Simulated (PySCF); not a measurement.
**BHLYP/cc-pVTZ run of HBr (hydrogen bromide)**

What is the vertical ionisation energy of HBr (hydrogen bromide) at BHLYP/cc-pVTZ? Input form: a Python script.

The results are computed with PySCF 2.14.0.

8 further runs of the same task are left out: 8 set aside as unsound or not needed.

**Experimental background.**

NIST CCCBDB quotes, for the gas: dipole moment 0.83 D.

The runs below are set against these values where they give the same quantity.

## Step 1: The molecule

The species is HBr (2 atoms), meant as a singlet with charge 0. As SMILES, `Br`. Geometry: relaxed at PBE0-D4/def2-TZVP.

Bond lengths: Br1–H2 1.420 Å.

## Step 2: The energy at BHLYP/cc-pVTZ

Input file input.py:

```python
# Br
from pyscf import gto, dft

system = gto.Mole()
system.atom = 'Br -0.603220 0.217960 -0.305050; H 0.603220 -0.217960 0.305050'
system.max_memory = 1860
system.basis = 'cc-pvtz'
system.verbose = 3
system.spin = 0
system.build()

mf = dft.RKS(system)
mf.xc = 'bhandhlyp'
mf.conv_tol = 1e-10
mf.grids.level = 5
mf.kernel()
if not mf.converged:
    mf = mf.newton().run(mf.mo_coeff, mf.mo_occ)

energy = mf.e_tot
print(f'total energy: {energy:.8f} hartree')
```

The run is started by

```bash
$ OMP_NUM_THREADS=1 python input.py
```

Standard output:

```text
converged SCF energy = -2574.79537281347
total energy: -2574.79537281 hartree
```

It took 2.8 s on 1 thread of Arm Neoverse V2, shared host; peak memory 0.27 GiB.

## Step 3: The doublet cation

Input file input.py:

```python
from pyscf import gto, dft

mol = gto.M(
    atom='Br -0.603220 0.217960 -0.305050; H 0.603220 -0.217960 0.305050',
    max_memory=1860,
    charge=1,
    spin=1,
    verbose=3,
    basis='cc-pvtz',
)

mf = dft.UKS(mol)
mf.xc = 'bhandhlyp'
mf.conv_tol = 1e-10
mf.grids.level = 5
mf.kernel()
if not mf.converged:
    mf = mf.newton().run(mf.mo_coeff, mf.mo_occ)

energy = mf.e_tot
print('Final energy', energy)
```

The run is started by

```bash
$ OMP_NUM_THREADS=1 python input.py
```

Standard output:

```text
WARN: HOMO -0.362450178920306 >= LUMO -0.362450178920305

converged SCF energy = -2574.36751890487  <S^2> = 0.75409093  2S+1 = 2.0040868
Final energy -2574.3675189048736
```

Run time: 5.1 s. Hardware: 1 thread of Arm Neoverse V2, shared host; peak memory 0.28 GiB.

## Step 4: What came out

Level: BHLYP/cc-pVTZ.

| quantity | value |
| --- | --- |
| singlet HBr: total energy | -2574.79537 Eh |
| singlet HBr: dipole moment | 0.97 D |
| singlet HBr: HOMO energy | -9.93 eV |
| singlet HBr: LUMO energy | 0.63 eV |
| singlet HBr: HOMO–LUMO gap | 10.55 eV |
| doublet cation: total energy | -2574.36752 Eh |
| doublet cation: HOMO energy (highest over α and β) | -18.87 eV |
| doublet cation: LUMO energy (lowest over α and β) | -13.43 eV |
| doublet cation: ⟨S²⟩ | 0.754 |
| vertical ionisation energy (to the doublet cation) | 11.642 eV |

What this shows: The vertical ionisation energy comes to 11.64 eV (1123 kJ/mol). −ε(HOMO) before ionisation, 9.93 eV, is 1.71 eV below this ionisation energy. At BHLYP/cc-pVTZ: The measured dipole moment is 0.83 D (NIST CCCBDB); the computed value is 0.14 D (17 %) too high.
